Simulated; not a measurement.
# InH− (doublet): one geometry, many settings at distance In1–H2 = 3.587 Å

What do other methods and options give for InH− (doublet) at this geometry, and how long do they take?

Method: the settings change from run to run; program: unnamed code, Gaussian basis.

18 further runs of the same task are left out: 1 for a known fault of the program, 12 that didn't finish, 5 set aside as unsound or not needed.

## (1) What is computed

The geometry derives from a PBE0/def2-TZVPD stationary point (not a proven minimum). One bond is set to the value named and the two fragments are kept rigid. No spin-orbit coupling is included. Elements past krypton take def2 core potentials.

2 atoms, charge -1, spin multiplicity 2.

Atoms are counted from 1 here; the program's logs count them from 0.

No contacts short enough for the rule that draws bonds.

## (2) MP2 on UHF/def2-mTZVP

in.yaml reads:

```yaml
crystal:
  periodic: [false, false, false]
  atoms:
    - {symbol: In, position_ang: [0.000000, 0.000000, 0.000000]}
    - {symbol: H, position_ang: [0.000000, 0.000000, 3.587000]}
basis:
  gaussian: {orbitals: def2-mTZVP}
total_charge: -1
magnetization: {spin_polarized: true, initial_magnetization: 1}
correlation: {method: mp2, electrons: all}
output: {forces: true}
```

The run is started by

```
$ dft run in.yaml --threads 1 --pin off --events-out ev --progress --plain --max-ram 2393MiB
```

The log of the run:

```text
Functional definition: HF
  name "HF"
  cite "Fock, Z. Phys. 61, 126 (1930) doi:10.1007/BF01340294"
  parent pbe
  exchange = exact_x
  correlation = 0
472 factors; integrals over basis functions are off by at most 1.4e-4 eV
mean field evaluation 1: about -5161.1555 eV, gradient 8.1e0 eV
mean field evaluation 2: about -5161.1668 eV, gradient 8.1e0 eV
mean field evaluation 4: about -5162.2669 eV, gradient 1.2e0 eV
mean field evaluation 8: about -5162.3205 eV, gradient 1.6e-1 eV
mean field evaluation 16: about -5162.4891 eV, gradient 3.1e-1 eV
mean field evaluation 32: about -5162.4902 eV, gradient 5.9e-1 eV
mean field evaluation 64: about -5161.5309 eV, gradient 4.9e-1 eV
mean field evaluation 96: about -5161.1905 eV, gradient 1.3e-6 eV
mean field evaluation 128: about -5161.1994 eV, gradient 1.9e-1 eV
mean field evaluation 160: about -5162.3370 eV, gradient 6.5e-1 eV
mean field evaluation 192: about -5161.5195 eV, gradient 4.4e-1 eV
mean field evaluation 224: about -5161.7576 eV, gradient 2.8e-1 eV
mean field evaluation 256: about -5160.6627 eV, gradient 7.9e0 eV
mean field evaluation 288: about -5162.3206 eV, gradient 1.7e-1 eV
mean field -5162.51780033 eV, -189.7190298820 hartree, gradient 2.9e-6 eV, S^2 1.415074; 27 other end points of the search recorded, 0 dependent functions left out
reference -5162.51780033 eV, -189.7190298820 hartree; 12, 11 occupied and 27, 28 virtual orbitals, 472 factors
second order -3.62627293 eV of doubles, -0.00000000 eV of singles
the calculation of the forces begins
mean field evaluation 320: about -5162.5058 eV, gradient 1.6e-1 eV
Total energy: -5166.14407326 eV, -189.8522929540 hartree
Atom 0 at     0.000000     0.000000     0.000000 Å, force    -0.000000     0.000000     0.491657 eV/Å
Atom 1 at     0.000000     0.000000     3.587000 Å, force    -0.000000    -0.000000    -0.491657 eV/Å
Dipole moment:    -0.000000     0.000000    -1.103852 e Å
```

Run time: 2 s. Hardware: 1 thread of Arm Neoverse V2, shared host.

From the report: ⟨S²⟩ of the determinant 1.415 (pure doublet: 0.75). The determinant is far from a pure spin state, so its energy mixes those of several spin states (harmless only where they are near-degenerate, as at dissociation).

## (3) CASSCF(3,2)/def2-SVPD

in.yaml reads:

```yaml
crystal:
  periodic: [false, false, false]
  atoms:
    - {symbol: In, position_ang: [0.000000, 0.000000, 0.000000]}
    - {symbol: H, position_ang: [0.000000, 0.000000, 3.587000]}
basis:
  gaussian: {orbitals: def2-SVPD}
total_charge: -1
magnetization: {spin_polarized: false, initial_magnetization: 1}
correlation: {active_space: {window: {electrons: 3, orbitals: 2}}}
```

Same command.

The log of the run:

```text
Functional definition: HF
  name "HF"
  cite "Fock, Z. Phys. 61, 126 (1930) doi:10.1007/BF01340294"
  parent pbe
  exchange = exact_x
  correlation = 0
505 factors; integrals over basis functions are off by at most 2.4e-4 eV
mean field evaluation 1: about -5161.0671 eV, gradient 1.0e1 eV
mean field evaluation 2: about -5161.0703 eV, gradient 1.0e1 eV
mean field evaluation 4: about -5162.0622 eV, gradient 7.9e-1 eV
mean field evaluation 8: about -5162.0698 eV, gradient 2.5e-1 eV
mean field evaluation 16: about -5160.7507 eV, gradient 4.3e0 eV
mean field evaluation 32: about -5161.3988 eV, gradient 7.5e-4 eV
mean field evaluation 64: about -5161.7185 eV, gradient 1.5e0 eV
mean field -5162.07079468 eV, -189.7026027272 hartree, gradient 1.5e-6 eV, S^2 0.750000; 9 other end points of the search recorded, 0 dependent functions left out
reference -5162.07079468 eV, -189.7026027272 hartree; 12, 11 occupied and 28, 29 virtual orbitals, 505 factors
state -5162.07079468 eV, -189.7026027272 hartree
Total energy: -5162.07079468 eV, -189.7026027272 hartree
```

Run time: 1.3 s. Hardware: 1 thread of Arm Neoverse V2, shared host.

From the report: 2 determinants; active occupations 2.00, 1.00. With so small a space the active step adds no correlation: the energy is the mean field's.

## (4) NEVPT4(SD)(5,5)/def2-mTZVP

in.yaml reads:

```yaml
crystal:
  periodic: [false, false, false]
  atoms:
    - {symbol: In, position_ang: [0.000000, 0.000000, 0.000000]}
    - {symbol: H, position_ang: [0.000000, 0.000000, 3.587000]}
basis:
  gaussian: {orbitals: def2-mTZVP, fitting: {mean_field: def2-universal-jkfit}}
total_charge: -1
magnetization: {spin_polarized: false, initial_magnetization: 1}
correlation: {method: fic_nevpt4_sd, electrons: outside_noble_gas, active_space: {window: {electrons: 5, orbitals: 5}, states: [{multiplicity: 2, weights: [1, 0.5, 1, 0.5]}]}}
accuracy: high
```

Same command.

The log of the run, shortened:

```text
Functional definition: HF
  name "HF"
  cite "Fock, Z. Phys. 61, 126 (1930) doi:10.1007/BF01340294"
  parent pbe
[...]
236 factors; integrals over basis functions are off by at most 1.3e0 eV
[...]
mean field -5162.25375300 eV, -189.7093263215 hartree, gradient 8.7e-9 eV, S^2 0.750000; 12 other end points of the search recorded, 0 dependent functions left out
reference -5162.25375300 eV, -189.7093263215 hartree; 12, 11 occupied and 27, 28 virtual orbitals, 236 factors
state -5163.03839557 eV, -189.7381614040 hartree
state -5163.03519873 eV, -189.7380439223 hartree
state -5162.22450310 eV, -189.7082514074 hartree
state -5161.57097184 eV, -189.6842345767 hartree
state -5163.03839557 eV, -189.7381614040 hartree; corrected -5164.28608498 eV, -189.7840131442 hartree
state -5163.03519873 eV, -189.7380439223 hartree; corrected -5164.28560438 eV, -189.7839954824 hartree
state -5162.22450310 eV, -189.7082514074 hartree; corrected -5163.54536035 eV, -189.7567920161 hartree
state -5161.57097184 eV, -189.6842345767 hartree; corrected -5163.00006517 eV, -189.7367527879 hartree
Total energy: -5163.82476003 eV, -189.7670597651 hartree
```

It took 1.4 s on 1 thread of Arm Neoverse V2, shared host.

From the report: 24 determinants; active occupations (of the averaged states) 1.98, 1.33, 0.84, 0.67, 0.18.

## (5) MP2 on UHF/def2-SVP

in.yaml reads:

```yaml
crystal:
  periodic: [false, false, false]
  atoms:
    - {symbol: In, position_ang: [0.000000, 0.000000, 0.000000]}
    - {symbol: H, position_ang: [0.000000, 0.000000, 3.587000]}
basis:
  gaussian: {orbitals: def2-SVP}
total_charge: -1
magnetization: {spin_polarized: true, initial_magnetization: 1}
correlation: {method: mp2, electrons: outside_noble_gas}
```

Launched as before.

The log of the run, shortened:

```text
Functional definition: HF
  name "HF"
  cite "Fock, Z. Phys. 61, 126 (1930) doi:10.1007/BF01340294"
  parent pbe
[...]
392 factors; integrals over basis functions are off by at most 2.4e-4 eV
[...]
mean field -5162.22631703 eV, -189.7083180681 hartree, gradient 1.5e-6 eV, S^2 1.464600; 19 other end points of the search recorded, 0 dependent functions left out
9 core orbitals not correlated: weight in the atoms' cores, before any rotation towards them, 1.000 or more for the frozen orbitals, at most 0.000 for the correlated occupied ones
reference -5162.22631703 eV, -189.7083180681 hartree; 3, 2 occupied and 19, 20 virtual orbitals, 392 factors
second order -0.98726415 eV of doubles, -0.00000000 eV of singles
Total energy: -5163.21358118 eV, -189.7445993566 hartree
```

It took 0.87 s on 1 thread of Arm Neoverse V2, shared host.

From the report: ⟨S²⟩ of the determinant 1.465 (pure doublet: 0.75). The determinant is far from a pure spin state, so its energy mixes those of several spin states (harmless only where they are near-degenerate, as at dissociation).

## (6) CASSCF(1,8)/def2-SVP

in.yaml reads:

```yaml
crystal:
  periodic: [false, false, false]
  atoms:
    - {symbol: In, position_ang: [0.000000, 0.000000, 0.000000]}
    - {symbol: H, position_ang: [0.000000, 0.000000, 3.587000]}
basis:
  gaussian: {orbitals: def2-SVP}
total_charge: -1
magnetization: {spin_polarized: false, initial_magnetization: 1}
correlation: {active_space: {window: {electrons: 1, orbitals: 8}}}
accuracy: high
output: {forces: true}
```

Launched as before.

The log of the run, shortened:

```text
Functional definition: HF
  name "HF"
  cite "Fock, Z. Phys. 61, 126 (1930) doi:10.1007/BF01340294"
  parent pbe
[...]
674 factors; integrals over basis functions are off by at most 2.4e-9 eV
[...]
mean field -5161.85689123 eV, -189.6947419203 hartree, gradient 1.5e-8 eV, S^2 0.750000; 9 other end points of the search recorded, 0 dependent functions left out
reference -5161.85689123 eV, -189.6947419203 hartree; 12, 11 occupied and 19, 20 virtual orbitals, 674 factors
state -5161.85689123 eV, -189.6947419203 hartree
[...]
Total energy: -5161.85689123 eV, -189.6947419203 hartree
Atom 0 at     0.000000     0.000000     0.000000 Å, force     0.000000     0.000000     0.760028 eV/Å
Atom 1 at     0.000000     0.000000     3.587000 Å, force    -0.000000     0.000000    -0.760028 eV/Å
Dipole moment:     0.000000     0.000000    -2.246035 e Å
```

Wall time 1.3 s (1 thread of Arm Neoverse V2, shared host).

From the report: 8 determinants; active occupations 1.00, 0.00, 0.00, 0.00, 0.00, 0.00, 0.00, 0.00. With so small a space the active step adds no correlation: the energy is the mean field's.

## (7) CASSCF(3,2)/def2-SVPD

in.yaml reads:

```yaml
crystal:
  periodic: [false, false, false]
  atoms:
    - {symbol: In, position_ang: [0.000000, 0.000000, 0.000000]}
    - {symbol: H, position_ang: [0.000000, 0.000000, 3.587000]}
basis:
  gaussian: {orbitals: def2-SVPD}
total_charge: -1
magnetization: {spin_polarized: false, initial_magnetization: 1}
correlation: {active_space: {window: {electrons: 3, orbitals: 2}}}
scf: {lower_state_search: off}
output: {forces: true}
```

Same command.

The log of the run, shortened:

```text
Functional definition: HF
  name "HF"
  cite "Fock, Z. Phys. 61, 126 (1930) doi:10.1007/BF01340294"
  parent pbe
[...]
505 factors; integrals over basis functions are off by at most 2.4e-4 eV
[...]
mean field -5162.07079468 eV, -189.7026027272 hartree, gradient 1.5e-6 eV, S^2 0.750000; 0 other end points of the search recorded, 0 dependent functions left out
reference -5162.07079468 eV, -189.7026027272 hartree; 12, 11 occupied and 28, 29 virtual orbitals, 505 factors
state -5162.07079468 eV, -189.7026027272 hartree
[...]
Total energy: -5162.07079468 eV, -189.7026027272 hartree
Atom 0 at     0.000000     0.000000     0.000000 Å, force     0.000000    -0.000000     0.711586 eV/Å
Atom 1 at     0.000000     0.000000     3.587000 Å, force    -0.000000    -0.000000    -0.711586 eV/Å
Dipole moment:     0.000000    -0.000000    -2.313634 e Å
Checks for a lower state left out: stability, starts, cluster_reference, orbital_swaps, neighbouring_geometries, increment
```

Wall time 0.42 s (1 thread of Arm Neoverse V2, shared host).

From the report: 2 determinants; active occupations 2.00, 1.00. With so small a space the active step adds no correlation: the energy is the mean field's.

## (8) CCSD(T)/def2-SVP

in.yaml reads:

```yaml
crystal:
  periodic: [false, false, false]
  atoms:
    - {symbol: In, position_ang: [0.000000, 0.000000, 0.000000]}
    - {symbol: H, position_ang: [0.000000, 0.000000, 3.587000]}
basis:
  gaussian: {orbitals: def2-SVP}
total_charge: -1
magnetization: {spin_polarized: true, initial_magnetization: 1}
hamiltonian: {xc: {name: B3LYP}}
correlation: {method: ccsd_t, electrons: outside_noble_gas, diis_vectors: 1}
```

The command is unchanged.

The log of the run, shortened:

```text
Functional definition: B3LYP
  name "B3LYP"
  cite "Stephens, Devlin, Chabalowski & Frisch, J. Phys. Chem. 98, 11623 (1994) doi:10.1021/j100096a001"
  cite "Becke, Phys. Rev. A 38, 3098 (1988) doi:10.1103/PhysRevA.38.3098"
  cite "Lee, Yang & Parr, Phys. Rev. B 37, 785 (1988) doi:10.1103/PhysRevB.37.785"
  cite "Vosko, Wilk & Nusair, Can. J. Phys. 58, 1200 (1980) doi:10.1139/p80-159"
[...]
392 factors; integrals over basis functions are off by at most 2.4e-4 eV
[...]
mean field -5190.03662824 eV, -190.7303281545 hartree, gradient 2.2e-6 eV, S^2 0.913018; 11 other end points of the search recorded, 0 dependent functions left out
9 core orbitals not correlated: weight in the atoms' cores, before any rotation towards them, 0.999 or more for the frozen orbitals, at most 0.000 for the correlated occupied ones
reference -5161.67640532 eV, -189.6881091855 hartree; 3, 2 occupied and 19, 20 virtual orbitals, 392 factors
second order -1.37952505 eV of doubles, -0.17237819 eV of singles
cycle   1  -1.72483393 eV  change   -3.9e-1 eV  update   7.0e-2
[...]
cycle  45  -2.04512060 eV  change    1.6e-7 eV  update   2.9e-6
perturbative correction -0.05960825 eV, -0.0021905629 hartree
WARN: these amplitudes may be one of several solutions (largest doubles amplitude 0.21, level shift 2.50 eV)
Total energy: -5163.78113417 eV, -189.7654565443 hartree
```

Wall time 4.2 s (1 thread of Arm Neoverse V2, shared host).

From the report: ⟨S²⟩ of the determinant 0.913 (pure doublet: 0.75); correlation -2.1047 eV; T1 0.040; largest double amplitude 0.21. The orbitals are Kohn-Sham ones, so correlation energy and T1 don't compare with those on Hartree-Fock orbitals. The report flags that the cluster equations may have other roots.

## (9) NEVPT4(SD)(3,6)/def2-SVPD

in.yaml reads:

```yaml
crystal:
  periodic: [false, false, false]
  atoms:
    - {symbol: In, position_ang: [0.000000, 0.000000, 0.000000]}
    - {symbol: H, position_ang: [0.000000, 0.000000, 3.587000]}
basis:
  gaussian: {orbitals: def2-SVPD}
total_charge: -1
magnetization: {spin_polarized: false, initial_magnetization: 1}
correlation: {method: fic_nevpt4_sd, electrons: outside_noble_gas, active_space: {window: {electrons: 3, orbitals: 6}}}
```

Same command.

The log of the run:

```text
Functional definition: HF
  name "HF"
  cite "Fock, Z. Phys. 61, 126 (1930) doi:10.1007/BF01340294"
  parent pbe
  exchange = exact_x
  correlation = 0
505 factors; integrals over basis functions are off by at most 2.4e-4 eV
mean field evaluation 1: about -5161.0671 eV, gradient 1.0e1 eV
mean field evaluation 2: about -5161.0703 eV, gradient 1.0e1 eV
mean field evaluation 4: about -5162.0622 eV, gradient 7.9e-1 eV
mean field evaluation 8: about -5162.0698 eV, gradient 2.5e-1 eV
mean field evaluation 16: about -5160.7507 eV, gradient 4.3e0 eV
mean field evaluation 32: about -5161.3988 eV, gradient 7.5e-4 eV
mean field evaluation 64: about -5161.7185 eV, gradient 1.5e0 eV
mean field -5162.07079468 eV, -189.7026027272 hartree, gradient 1.5e-6 eV, S^2 0.750000; 9 other end points of the search recorded, 0 dependent functions left out
reference -5162.07079468 eV, -189.7026027272 hartree; 12, 11 occupied and 28, 29 virtual orbitals, 505 factors
state -5163.04019497 eV, -189.7382275310 hartree
state -5163.04019497 eV, -189.7382275310 hartree; corrected -5164.28514553 eV, -189.7839786202 hartree
Total energy: -5164.28514553 eV, -189.7839786202 hartree
```

Run time: 3.6 s. Hardware: 1 thread of Arm Neoverse V2, shared host.

From the report: 28 determinants; active occupations 1.89, 1.00, 0.09, 0.01, 0.01, 0.01.

## (10) CCSD(T) on UHF/def2-mTZVP

in.yaml reads:

```yaml
crystal:
  periodic: [false, false, false]
  atoms:
    - {symbol: In, position_ang: [0.000000, 0.000000, 0.000000]}
    - {symbol: H, position_ang: [0.000000, 0.000000, 3.587000]}
basis:
  gaussian: {orbitals: def2-mTZVP, point_charges: [{charge: 0.50, position_ang: [4.220, -0.563, 0.226]}]}
total_charge: -1
magnetization: {spin_polarized: true, initial_magnetization: 1}
correlation: {method: ccsd_t, electrons: outside_noble_gas}
```

Launched as before.

The log of the run, shortened:

```text
Functional definition: HF
  name "HF"
  cite "Fock, Z. Phys. 61, 126 (1930) doi:10.1007/BF01340294"
  parent pbe
[...]
472 factors; integrals over basis functions are off by at most 1.4e-4 eV
[...]
mean field -5164.31737059 eV, -189.7851628692 hartree, gradient 6.1e-6 eV, S^2 1.515104; 32 other end points of the search recorded, 0 dependent functions left out
determinant -5164.31737059 eV, -189.7851628692 hartree, with singles and doubles -5165.90702536 eV, -189.8435816043 hartree
determinant -5164.12948246 eV, -189.7782581079 hartree, with singles and doubles -5165.80823307 eV, -189.8399510548 hartree
determinant -5164.08671430 eV, -189.7766864068 hartree, with singles and doubles -5165.42100289 eV, -189.8257206082 hartree
determinant -5163.96471281 eV, -189.7722029349 hartree, with singles and doubles -5165.57644004 eV, -189.8314328181 hartree
[...]
determinant -5163.96471281 eV, -189.7722029349 hartree, with singles and doubles -5165.63866959 eV, -189.8337197119 hartree
determinant -5163.77131816 eV, -189.7650958124 hartree, with singles and doubles -5165.59333535 eV, -189.8320537093 hartree
determinant -5163.65477884 eV, -189.7608130716 hartree, with singles and doubles -5165.63455838 eV, -189.8335686274 hartree
determinant -5163.96450281 eV, -189.7721952175 hartree, with singles and doubles -5165.96112104 eV, -189.8455695842 hartree
9 core orbitals not correlated: weight in the atoms' cores, before any rotation towards them, 1.000 or more for the frozen orbitals, at most 0.000 for the correlated occupied ones
reference -5164.31737059 eV, -189.7851628692 hartree; 3, 2 occupied and 27, 28 virtual orbitals, 472 factors
second order -1.02305351 eV of doubles, -0.00000000 eV of singles
cycle   1  -1.63701383 eV  change    2.5e-7 eV  update   1.6e-6
perturbative correction -0.06647380 eV, -0.0024428670 hartree
Total energy: -5166.02085822 eV, -189.8477648849 hartree
```

Wall time 7 s (1 thread of Arm Neoverse V2, shared host).

From the report: ⟨S²⟩ of the determinant 1.515 (pure doublet: 0.75); correlation -1.7035 eV; T1 0.099; largest double amplitude 0.22. The determinant is far from a pure spin state, so its energy mixes those of several spin states (harmless only where they are near-degenerate, as at dissociation).

## (11) The runs in one table

Where basis and cores are those of an earlier FCI/def2-SVPD run (-5164.3638 eV), and the state is the same kind, the miss against it is given. † marks a result that the program doubts.

| level | correlated | functions | energy (eV) | from FCI (meV) | time |
| --- | --- | --- | --- | --- | --- |
| MP2 on UHF/def2-mTZVP | all | 39 | -5166.1441 |  | 2 s |
| CASSCF(3,2)/def2-SVPD |  | 40 | -5162.0708 | 2293.0 | 1.3 s |
| NEVPT4(SD)(5,5)/def2-mTZVP (mean of several states) | outside noble gas | 39 | -5163.8248 |  | 1.4 s |
| MP2 on UHF/def2-SVP | outside noble gas | 31 | -5163.2136 |  | 0.87 s |
| CASSCF(1,8)/def2-SVP |  | 31 | -5161.8569 |  | 1.3 s |
| CASSCF(3,2)/def2-SVPD |  | 40 | -5162.0708 | 2293.0 | 0.42 s |
| CCSD(T)/def2-SVP (on B3LYP orbitals) † | outside noble gas | 31 | -5163.7811 |  | 4.2 s |
| NEVPT4(SD)(3,6)/def2-SVPD | outside noble gas | 40 | -5164.2851 | 78.6 | 3.6 s |
| CCSD(T) on UHF/def2-mTZVP (beside a point charge) | outside noble gas | 39 | -5166.0209 |  | 7 s |

## (12) What came out

| quantity | value |
| --- | --- |
| runs | 9 |
| quickest | CASSCF(3,2)/def2-SVPD, 0.42 s |
| slowest | CCSD(T) on UHF/def2-mTZVP (beside a point charge), 7 s |

**Reading.** Total energies in different bases, with other cores or another treatment of relativity can't be set against each other. CCSD(T) on UHF/def2-mTZVP (beside a point charge) took 17 times as long as CASSCF(3,2)/def2-SVPD; the jobs differ in more than the method. Hartree-Fock, CASSCF and CASCI lack dynamic correlation by design.
